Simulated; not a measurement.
# CoO: stress in a strained cell

CoO is deformed so: equal xy, yz and zx engineering shear strains of +2 %. What stress and forces result, by LAPW, PAW and all-electron datasets made for the crystal?

Method: DFT LDA, scalar-relativistic.

## (1) The structure to begin with

Symmetry: I4/mmm, No. 139, tetragonal system. The conventional cell has a = 3.016 Å, b = 3.016 Å, c = 4.214 Å, α = 90.00°, β = 90.00°, γ = 90.00°. Co (site symmetry 4/mmm) is surrounded by 6 O at 2.11 to 2.13 Å. O (site symmetry 4/mmm) is surrounded by 6 Co at 2.11 to 2.13 Å.

As a file:

```
Co O
1.0
    -1.50800    1.50800    2.10725
     1.50800   -1.50800    2.10725
     1.50800    1.50800   -2.10725
Co O
1 1
Direct
  0.00000 0.00000 0.00000
  0.50000 0.50000 0.00000
```

Atoms are numbered in the order of the input: Co1, O2.

## (2) After the deformation

Space group I4/mmm before, C2/m after.

## (3) LAPW, all electrons

Input file input.yaml:

```yaml
crystal:
  lattice:
    - [-1.4718476518, 1.5139926509, 2.1072499549]
    - [1.5139926509, -1.4718476518, 2.1072499549]
    - [1.5020076549, 1.5020076549, -2.0770899518]
  atoms:
    - { symbol: Co, position: [0.0, 0.0, 0.0], spin: 2.0 }
    - { symbol: O, position: [0.5, 0.5, 0.0] }
magnetization:
  spin_polarized: true
kpoints:
  mp_grid: { grid: [13, 13, 15] }
  band_path:
    path:
      - [0.0, 0.0, 0.0]
      - [0.0, 0.0, -0.5]
      - [-0.2607721771, 0.2607721771, -0.5]
      - [0.2607721771, 0.7392278229, -0.5]
      - [0.5, 0.5, -0.5]
      - [0.0, 0.0, 0.0]
      - [-0.5, 0.5, 0.0]
      - [0.0, 0.5, -0.5]
      - [0.0, 0.0, 0.0]
    npoints: 5
scf:
  occupations: { method: fermi_dirac, width: 0.03 }
hamiltonian:
  xc: lda
  pseudopotentials: { kind: all_electron, lapw: { basis_error: 0.001 } }
output:
  forces: true
  stress: true
  eigenvalues: true
```

On the command line:

```sh
$ dft run input.yaml --threads 1 --pin off --max-ram 3072MiB --backend cpu --events-out ev --progress --plain --runs-dir out
```

The log of the run (excerpt; [...] marks lines left out):

```text
LAPW: plane waves up to 9.833 Å⁻¹, error target 1.0e-3 eV per atom; small_component_spin mean_spin; O in spheres of 0.955 Å, 8 of its electrons in bands, Dirac shells []; Co in spheres of 1.152 Å, 17 of its electrons in bands, Dirac shells []
[...]
Pseudopotentials: kind: all_electron
Pseudopotential: Co, LAPW, valence charge 17, Koelling and Harmon's equation, gaussian nucleus
Pseudopotential: O, LAPW, valence charge 8, Koelling and Harmon's equation, gaussian nucleus
Functional definition: SPW92
[...]
Crystal: 2 atoms, lattice volume = 19.162 Å³
Basis set: ecut = 368.35658008232326 eV, 323 PW (Γ), exchange–correlation at level 2
Bands: 18, of which v1, the nominal top of the filled ones, is band 13 counted from 1 (12 counted from 0)
Symmetry: 4 space group operations
Space group: C2/m (ITA 12), of the structure as read, at distance tolerance 2.7e-5 Å
Magnetic group: BNS 12.58 (UNI 65), of the structure as read, at distance tolerance 2.7e-5 Å
k-points: 686 of 2535
[...]
Starting moments: Σ|m| = 2 μB on 1 of 2 sites
[...]
SCF iter   1: F=—  HF=-39889.704883 eV  |F-HF|=—  |Δ(HF+E_count)|=         —  Δρ=5.88e-2 (↑5.68e-2 ↓5.88e-2)  dr2=1.50e0  dr2_m=2.71e-1  M=3.000 μB ∫|m|=3.001 μB  β_m=0.30  ethr=6.01e-3  ⟨swp⟩=2.0  Hψ=161891  notcnv=0
[...]
the basis was enlarged: its passes take 570.4 KiB over the memory plan, 2 of 2 planned eigensolver slots
[...]
SCF iter  12: F=-39888.833133 eV  HF=-39888.833133 eV  |F-HF|=9.46e-11  |Δ(HF+E_count)|=    0.00e0  Δρ=4.44e-7 (↑2.01e-7 ↓4.44e-7)  dr2=3.30e-11  dr2_m=1.40e-11  M=2.867 μB ∫|m|=2.878 μB  ethr=5.43e-12 (applied; sched 1.00e-12)  ⟨swp⟩=2.0  Hψ=67342  notcnv=0
[...]
the search or the solves at the SCF's close seem to have found levels that the self-consistency loop had missed (the run counts 1). By its estimate they hold under 1e-12 electrons; where the run keeps them, the occupations were computed again with them
NSCF: frozen V_eff on 41 k-points
SCF converged after 12 iterations
Magnetization: 2.8670 μB (13.9335 up, 11.0665 down)
Absolute magnetization: 2.8780 μB (∫|ρ↑−ρ↓|)
Spin contamination: 0.0080 ħ² per cell (⟨S²⟩ above its minimum at these occupations)
Per-site moments (μB) at R_I (Å): [(2.502306648955324, 1.1523042689561258), (0.3379340819819485, 0.9551563690005765)]
Free energy (F): -39888.833133 eV
[...]
E sigma→0 (E₀):  -39888.827456 eV
Entropy (-TS):   -0.011353 eV (-5.677 meV/atom)
Fermi energy:    13.966177 eV
[...]
--- Forces (eV/Å), atoms counted from 1 ---
  atom   1  Co     0.00000000     0.00000000     0.00000000
  atom   2  O     -0.00000000     0.00000000     0.00000000
[...]
--- Stress (GPa, compression-positive) ---
      -17.806934       0.325029       0.258233
        0.325029     -17.806934       0.258233
        0.258233       0.258233     -18.159047
  P = ⅓ Tr σ = -17.9243 GPa (-179.243 kbar)
--- Band table (eV; the first three rows and the last of 1372) ---
  k-point 0 ↑: bands = ["-489.1421", "-82.0429", "-45.7245", "-45.7163", "-45.6600", "-6.2581", "10.4887", "10.5544", "10.6811", "10.7305", "10.8094", "10.8446", "10.9013", "10.9145", "14.8373", "30.4775", "31.4436", "31.8466"]
[...]
```

It took 2.7 min on 1 thread of Intel Xeon 6975P-C (Granite Rapids), shared host; peak memory 2 GiB.

Read from it: pressure -17.92 GPa; no gap; spin moments Co1 2.50, O2 0.34 μB.

## (4) Frozen-core PAW

Input file input.yaml:

```yaml
crystal:
  lattice:
    - [-1.4718476518, 1.5139926509, 2.1072499549]
    - [1.5139926509, -1.4718476518, 2.1072499549]
    - [1.5020076549, 1.5020076549, -2.0770899518]
  atoms:
    - { symbol: Co, position: [0.0, 0.0, 0.0], spin: 2.0 }
    - { symbol: O, position: [0.5, 0.5, 0.0] }
magnetization:
  spin_polarized: true
kpoints:
  mp_grid: { grid: [13, 13, 15] }
scf:
  occupations: { method: fermi_dirac, width: 0.03 }
hamiltonian:
  xc: lda
  pseudopotentials: { kind: paw }
output:
  forces: true
  stress: true
  eigenvalues: true
  efg: { contact_densities: true }
  write_density: true
  write_potential: true
  elf: true
  volumetric_format: npy
```

On the command line:

```sh
$ dft run input.yaml --threads 1 --pin off --max-ram 3072MiB --backend cpu --events-out ev --progress --plain --runs-dir out
```

The log of the run:

```text
Engine: dft
Pseudopotentials: kind: paw
Pseudopotential: Co, paw, valence charge 17, recommended cutoff 420 eV (normal)
Pseudopotential: O, paw, valence charge 6, recommended cutoff 420 eV (normal)
[... 1 set-up line as earlier in the session ...]
  exchange = slater_x
  correlation = pw_c
Crystal: 2 atoms, lattice volume = 19.162 Å³
Basis set: ecut = 420 eV, 357 PW (Γ)
Bands: 17, of which v1, the nominal top of the filled ones, is band 12 counted from 1 (11 counted from 0)
[... 2 set-up lines as earlier in the session ...]
Magnetic group: BNS 12.58 (UNI 65), of the structure as read, at distance tolerance 2.7e-5 Å
k-points: 686 of 2535
Non-local potential: Co, projectors of the file, l = 0: 3, l = 1: 2, l = 2: 3, l = 3: 1
Non-local potential: O, projectors of the file, l = 0: 2, l = 1: 2, l = 2: 1
PAW form: soft (Blöchl's): semilocal exchange-correlation on the pseudo side does not see the compensation charge
PAW frozen core: Co, regenerated for the run's functional, and the local potential with it (the file was generated under x = pbe(κ = 0.804, μ = 0.2195149727645171), c = pbe(β = 0.06672455060314922))
PAW frozen core: O, regenerated for the run's functional, and the local potential with it (the file was generated under x = pbe(κ = 0.804, μ = 0.2195149727645171), c = pbe(β = 0.06672455060314922))
PAW one-centre angular grid: Co, 590 points (default); XC on 64 Gauss nodes
PAW one-centre angular grid: O, 110 points (default); XC on 64 Gauss nodes
Initial density: superposition of atomic densities (chi_scale 0.1, normalization cell, long waves kept (reshape's long-wave potential 0.00 eV rms))
Starting moments: Σ|m| = 2 μB on 1 of 2 sites
Initial wavefunctions: pseudopotential atomic-orbital guess
Functional: x = slater, c = lda
SCF iter   1: F=—  HF=-5615.292159 eV  |F-HF|=—  |Δ(HF+E_count)|=         —  Δρ=1.22e-1 (↑9.48e-2 ↓1.22e-1)  dr2=6.82e0  dr2_m=6.73e-2  M=1.841 μB ∫|m|=1.841 μB  β_m=0.30  ethr=3.10e-3  ⟨swp⟩=5.0  Hψ=104263  notcnv=0
Mixer restart at iter 1: flushing history
preconditioner: auto → none  [metal: Δε(μ)=0.000 eV  Ē_g=12.934 eV  σ=0.030 eV  W_gap=0.00  n_scr=8 (ndim 8)  ℏωp=32.9 eV  f_vac=0.000  D(μ)=6.28/eV (n_scr^D=148)  sad-step TF]
SCF iter   2: F=—  HF=-5616.036826 eV  |F-HF|=—  |Δ(HF+E_count)|=   7.45e-1  Δρ=7.34e-2 (↑7.34e-2 ↓5.86e-2)  dr2=5.74e-1  dr2_m=6.04e-1  M=2.466 μB ∫|m|=2.466 μB  β_m=0.34  ethr=3.10e-3  ⟨swp⟩=3.3  Hψ=58950  notcnv=0  defer=642
SCF iter   3: F=—  HF=-5616.351278 eV  |F-HF|=—  |Δ(HF+E_count)|=   3.14e-1  Δρ=9.01e-2 (↑6.79e-2 ↓9.01e-2)  dr2=1.46e-1  dr2_m=1.02e0  M=2.867 μB ∫|m|=2.869 μB  β_m=0.15  ethr=2.50e-3  ⟨swp⟩=2.0  Hψ=40399  notcnv=0  defer=636
SCF iter   4: F=—  HF=-5615.966778 eV  |F-HF|=—  |Δ(HF+E_count)|=         —  Δρ=3.35e-2 (↑2.32e-2 ↓3.35e-2)  dr2=4.16e-1  dr2_m=3.44e-2  M=2.467 μB ∫|m|=2.470 μB  β_m=0.67  ethr=6.35e-4  ⟨swp⟩=2.1  Hψ=43097  notcnv=0  defer=667
Mixer restart at iter 4: flushing history
SCF iter   5: F=—  HF=-5616.246235 eV  |F-HF|=—  |Δ(HF+E_count)|=   2.79e-1  Δρ=7.84e-2 (↑4.22e-2 ↓7.84e-2)  dr2=8.42e-1  dr2_m=4.12e-1  M=2.936 μB ∫|m|=2.944 μB  β_m=0.35  ethr=6.35e-4  ⟨swp⟩=3.2  Hψ=53875  notcnv=0  defer=668  recentre
SCF iter   6: F=—  HF=-5616.124781 eV  |F-HF|=—  |Δ(HF+E_count)|=   1.21e-1  Δρ=1.88e-2 (↑1.88e-2 ↓1.84e-2)  dr2=4.42e-2  dr2_m=4.65e-2  M=2.626 μB ∫|m|=2.631 μB  β_m=0.53  ethr=6.35e-4  ⟨swp⟩=3.0  Hψ=55691  notcnv=0  defer=663
SCF iter   7: F=—  HF=-5616.312813 eV  |F-HF|=—  |Δ(HF+E_count)|=   1.88e-1  Δρ=2.86e-2 (↑6.44e-3 ↓2.86e-2)  dr2=5.84e-2  dr2_m=4.62e-2  M=2.819 μB ∫|m|=2.827 μB  β_m=0.56  ethr=1.92e-4  ⟨swp⟩=2.6  Hψ=51880  notcnv=0  defer=654
SCF iter   8: F=—  HF=-5616.298618 eV  |F-HF|=—  |Δ(HF+E_count)|=   1.42e-2  Δρ=6.54e-3 (↑6.03e-3 ↓6.54e-3)  dr2=1.49e-3  dr2_m=6.19e-3  M=2.870 μB ∫|m|=2.881 μB  β_m=0.78  ethr=1.92e-4  ⟨swp⟩=2.9  Hψ=45430  notcnv=0  defer=654
SCF iter   9: F=—  HF=-5616.298364 eV  |F-HF|=—  |Δ(HF+E_count)|=   2.53e-4  Δρ=5.87e-3 (↑5.87e-3 ↓4.88e-3)  dr2=1.50e-3  dr2_m=4.75e-3  M=2.882 μB ∫|m|=2.894 μB  β_m=0.72  ethr=6.46e-6  ⟨swp⟩=2.1  Hψ=51578  notcnv=0  defer=708
SCF iter  10: F=—  HF=-5616.300988 eV  |F-HF|=—  |Δ(HF+E_count)|=   2.62e-3  Δρ=1.56e-3 (↑1.56e-3 ↓1.28e-3)  dr2=2.58e-4  dr2_m=2.92e-4  M=2.876 μB ∫|m|=2.888 μB  β_m=0.86  ethr=6.46e-6  ⟨swp⟩=2.0  Hψ=38823  notcnv=0  defer=700
SCF iter  11: F=—  HF=-5616.301492 eV  |F-HF|=—  |Δ(HF+E_count)|=   5.04e-4  Δρ=3.15e-4 (↑3.15e-4 ↓2.15e-4)  dr2=1.48e-5  dr2_m=8.66e-6  M=2.874 μB ∫|m|=2.885 μB  β_m=0.90  ethr=1.12e-6  ⟨swp⟩=2.0  Hψ=33058  notcnv=0  defer=669
SCF iter  12: F=—  HF=-5616.301526 eV  |F-HF|=—  |Δ(HF+E_count)|=   3.43e-5  Δρ=3.89e-5 (↑3.89e-5 ↓3.18e-5)  dr2=3.11e-7  dr2_m=1.02e-7  M=2.874 μB ∫|m|=2.885 μB  β_m=0.95  ethr=6.45e-8  ⟨swp⟩=2.0  Hψ=33527  notcnv=0  defer=672
SCF iter  13: F=—  HF=-5616.301527 eV  |F-HF|=—  |Δ(HF+E_count)|=   8.15e-7  Δρ=2.36e-5 (↑2.36e-5 ↓1.99e-5)  dr2=1.68e-8  dr2_m=7.18e-8  M=2.874 μB ∫|m|=2.885 μB  β_m=0.86  ethr=1.35e-9  ⟨swp⟩=2.0  Hψ=33739  notcnv=0  defer=672
SCF iter  14: F=-5616.301527 eV  HF=-5616.301527 eV  |F-HF|=1.24e-8  |Δ(HF+E_count)|=   6.29e-9  Δρ=1.06e-5 (↑2.49e-6 ↓1.06e-5)  dr2=1.44e-8  dr2_m=4.40e-9  M=2.874 μB ∫|m|=2.885 μB  ethr=7.30e-11  ⟨swp⟩=7.0  Hψ=134837  notcnv=0
SCF 1 converged in 14 iterations: F = -5616.301527 eV  dr2 = 1.44e-8
SCF converged after 14 iterations
Magnetization: 2.8736 μB (12.9368 up, 10.0632 down)
Absolute magnetization: 2.8847 μB (∫|ρ↑−ρ↓|, with the PAW one-centre terms)
Spin contamination: 0.0079 ħ² per cell (⟨S²⟩ above its minimum at these occupations)
Per-site moments (μB) at R_I (Å): [(2.4090321367483805, 0.8693275261111294), (0.3397214302144293, 0.8693275261111294)]
Free energy (F): -5616.301527 eV
Harris-Foulkes:  -5616.301527 eV  (|F-HF|=1.24e-8)
Internal energy: -5616.290298 eV  (E = F + TS)
E sigma→0 (E₀):  -5616.295912 eV
Entropy (-TS):   -0.011229 eV (-5.615 meV/atom)
Fermi energy:    13.718504 eV
--- Per-component energies (eV) ---
  E_band       = -306.552468
  E_kinetic    = 616.478874
  E_local      = -3424.493134  (includes V_loc(G=0)·N_el)
  E_nonlocal   = 519.979941
  E_hartree    = 1401.081729
  E_xc         = -225.680022
  E_vxc        = -292.044818  (∫ρ·V_xc dr)
  E_paw        = -1602.084221  (= ΣΔE_a)
  E_vpaw       = -528.643349  (= ΣTr[D̂ρ^β])
  E_aug_tail   = 0.002395  (compensation charges beyond the density's cutoff)
  E_ewald      = -2902.091031
  E_core_change = 0.515172  (= ΣΔE_core)
  E_smearing   = -0.011229  (= −TS)
  E_closure    = 0.000000  (closes the sum)
  Σ components = -5616.301527   (vs F -5616.301527, Δ=0.00e0)
--- Forces (eV/Å), atoms counted from 1 ---
  atom   1  Co     0.00000000    -0.00000000     0.00000000
  atom   2  O      0.00000000     0.00000000     0.00000000
  max |Σ_I F_I| component: 7.89e-31 eV/Å
--- Stress (GPa, compression-positive) ---
      -17.681157       0.297097       0.263735
        0.297097     -17.681157       0.263735
        0.263748       0.263748     -18.000666
  P = ⅓ Tr σ = -17.7877 GPa (-177.877 kbar)
--- PAW observables at the nuclei: V_zz in 10²¹ V/m², potentials from the cell's mean, atoms counted from 1 ---
  atom   1  Co V_zz =    -0.118582   η = 0.5480   by run symmetry: allowed
            electrostatic potential = -3387.296497 V   contact ρ = 114035.113850 e/Å³   contact ρ_s (e/Å³): all electrons -1.418459, valence +5.078624
  atom   2  O  V_zz =    -0.533712   η = 0.5708   by run symmetry: allowed
            electrostatic potential = -626.684145 V   contact ρ = 2125.719535 e/Å³   contact ρ_s (e/Å³): all electrons +2.695249, valence +3.246601
--- Band table (eV; the first three rows and the last of 1372) ---
  k-point 0 ↑: bands = ["-82.3037", "-45.9846", "-45.9768", "-45.9207", "-6.5199", "10.2360", "10.3022", "10.4282", "10.4752", "10.5582", "10.5965", "10.6477", "10.6568", "14.5721", "30.2141", "31.1845", "31.5861"]
  k-point 1 ↑: bands = ["-82.3035", "-45.9852", "-45.9774", "-45.9223", "-6.4583", "9.3666", "10.0200", "10.0258", "10.4639", "10.6140", "10.9066", "10.9237", "11.3219", "14.9839", "29.1851", "31.0871", "31.0990"]
  k-point 2 ↑: bands = ["-82.3029", "-45.9869", "-45.9791", "-45.9270", "-6.2851", "8.2892", "9.6803", "9.6810", "10.3587", "10.6566", "11.2728", "11.2850", "11.7809", "16.0348", "28.0072", "29.8983", "30.2774"]
  k-point 685 ↓: bands = ["-79.4461", "-43.2499", "-43.2218", "-43.1830", "-4.5449", "7.1214", "9.3465", "9.6011", "11.6215", "13.8494", "13.9114", "13.9435", "14.3347", "20.2424", "23.8409", "25.7038", "29.5814"]
```

Run time: 32 s. Hardware: 1 thread of Intel Xeon 6975P-C (Granite Rapids), shared host; peak memory 0.72 GiB.

In short: pressure -17.79 GPa; no gap; spin moments Co1 2.41, O2 0.34 μB; Vzz Co1 -0.12 (η = 0.55), O2 -0.53 (η = 0.57) (10²¹ V/m²).

The fields are shown in the conventional cell of this run's space group, carried over from its grid by interpolation.

Density in a lattice plane of the grid's cell (edges 4.21 and 4.22 Å, at 0.000 of the third edge), which holds Co and O.

Values in e/Å³, 12 rows by 12 columns:
```
19.18  7.64  1.25  0.39  0.89  3.01  4.98  3.01  0.89  0.39  1.25  7.64
 2.08  1.24  0.40  0.22  0.39  0.89  1.34  0.89  0.39  0.22  0.40  1.24
 0.49  0.38  0.22  0.17  0.22  0.38  0.49  0.38  0.22  0.17  0.22  0.38
 1.34  0.89  0.39  0.22  0.40  1.24  2.08  1.24  0.40  0.22  0.39  0.89
 4.98  3.01  0.89  0.39  1.25  7.64 19.18  7.64  1.25  0.39  0.89  3.01
 7.64  4.99  1.35  0.50  2.10 19.27 56.97 19.27  2.10  0.50  1.35  4.99
 4.98  3.01  0.89  0.39  1.25  7.64 19.18  7.64  1.25  0.39  0.89  3.01
 1.34  0.89  0.39  0.22  0.40  1.24  2.08  1.24  0.40  0.22  0.39  0.89
 0.49  0.38  0.22  0.17  0.22  0.38  0.49  0.38  0.22  0.17  0.22  0.38
 2.08  1.24  0.40  0.22  0.39  0.89  1.34  0.89  0.39  0.22  0.40  1.24
19.18  7.64  1.25  0.39  0.89  3.01  4.98  3.01  0.89  0.39  1.25  7.64
56.97 19.27  2.10  0.50  1.35  4.99  7.64  4.99  1.35  0.50  2.10 19.27
```
Columns run along the first of these edges and rows up along the second, over one cell in 12 and 12 even steps from the bottom left corner. Atoms in the plane (fractional): Co at (0.00, 0.00), Co at (0.50, 0.50), O at (1.00, 0.50), O at (0.50, 0.00).

ELF in the same plane.

Values, 12 rows by 12 columns:
```
0.85 0.62 0.20 0.18 0.69 0.79 0.67 0.79 0.69 0.18 0.20 0.62
0.25 0.20 0.12 0.13 0.42 0.69 0.76 0.69 0.42 0.13 0.12 0.20
0.20 0.18 0.13 0.10 0.13 0.18 0.20 0.18 0.13 0.10 0.13 0.18
0.76 0.69 0.42 0.13 0.12 0.20 0.25 0.20 0.12 0.13 0.42 0.69
0.67 0.79 0.69 0.18 0.20 0.62 0.85 0.62 0.20 0.18 0.69 0.79
0.23 0.67 0.76 0.20 0.25 0.85 0.98 0.85 0.25 0.20 0.76 0.67
0.67 0.79 0.69 0.18 0.20 0.62 0.85 0.62 0.20 0.18 0.69 0.79
0.76 0.69 0.42 0.13 0.12 0.20 0.25 0.20 0.12 0.13 0.42 0.69
0.20 0.18 0.13 0.10 0.13 0.18 0.20 0.18 0.13 0.10 0.13 0.18
0.25 0.20 0.12 0.13 0.42 0.69 0.76 0.69 0.42 0.13 0.12 0.20
0.85 0.62 0.20 0.18 0.69 0.79 0.67 0.79 0.69 0.18 0.20 0.62
0.98 0.85 0.25 0.20 0.76 0.67 0.23 0.67 0.76 0.20 0.25 0.85
```
Columns run along the first of these edges and rows up along the second, over one cell in 12 and 12 even steps from the bottom left corner. Atoms in the plane (fractional): Co at (0.00, 0.00), Co at (0.50, 0.50), O at (1.00, 0.50), O at (0.50, 0.00).

Both are smooth fields of the valence electrons: close to the nuclei they are not physical.

Spin density (up less down) in a lattice plane of the grid's cell (edges 4.21 and 4.22 Å, at 0.000 of the third edge), which holds Co and O.

Values in e/Å³, 12 rows by 12 columns:
```
 3.51  1.15  0.24  0.03  0.03  0.20  0.37  0.20  0.03  0.03  0.24  1.15
 0.55  0.24  0.06  0.01  0.01  0.03  0.06  0.03  0.01  0.01  0.06  0.24
 0.06  0.03  0.01  0.00  0.01  0.03  0.06  0.03  0.01  0.00  0.01  0.03
 0.06  0.03  0.01  0.01  0.06  0.24  0.55  0.24  0.06  0.01  0.01  0.03
 0.37  0.20  0.03  0.03  0.24  1.15  3.51  1.15  0.24  0.03  0.03  0.20
 0.61  0.37  0.06  0.06  0.55  3.53 10.77  3.53  0.55  0.06  0.06  0.37
 0.37  0.20  0.03  0.03  0.24  1.15  3.51  1.15  0.24  0.03  0.03  0.20
 0.06  0.03  0.01  0.01  0.06  0.24  0.55  0.24  0.06  0.01  0.01  0.03
 0.06  0.03  0.01  0.00  0.01  0.03  0.06  0.03  0.01  0.00  0.01  0.03
 0.55  0.24  0.06  0.01  0.01  0.03  0.06  0.03  0.01  0.01  0.06  0.24
 3.51  1.15  0.24  0.03  0.03  0.20  0.37  0.20  0.03  0.03  0.24  1.15
10.77  3.53  0.55  0.06  0.06  0.37  0.61  0.37  0.06  0.06  0.55  3.53
```
Columns run along the first of these edges and rows up along the second, over one cell in 12 and 12 even steps from the bottom left corner. Atoms in the plane (fractional): Co at (0.00, 0.00), Co at (0.50, 0.50), O at (1.00, 0.50), O at (0.50, 0.00).

The highest ELF values outside the cores: 0.82 in the shell around O, 0.6 Å from O.

(Part 1 of 2 ends here.)
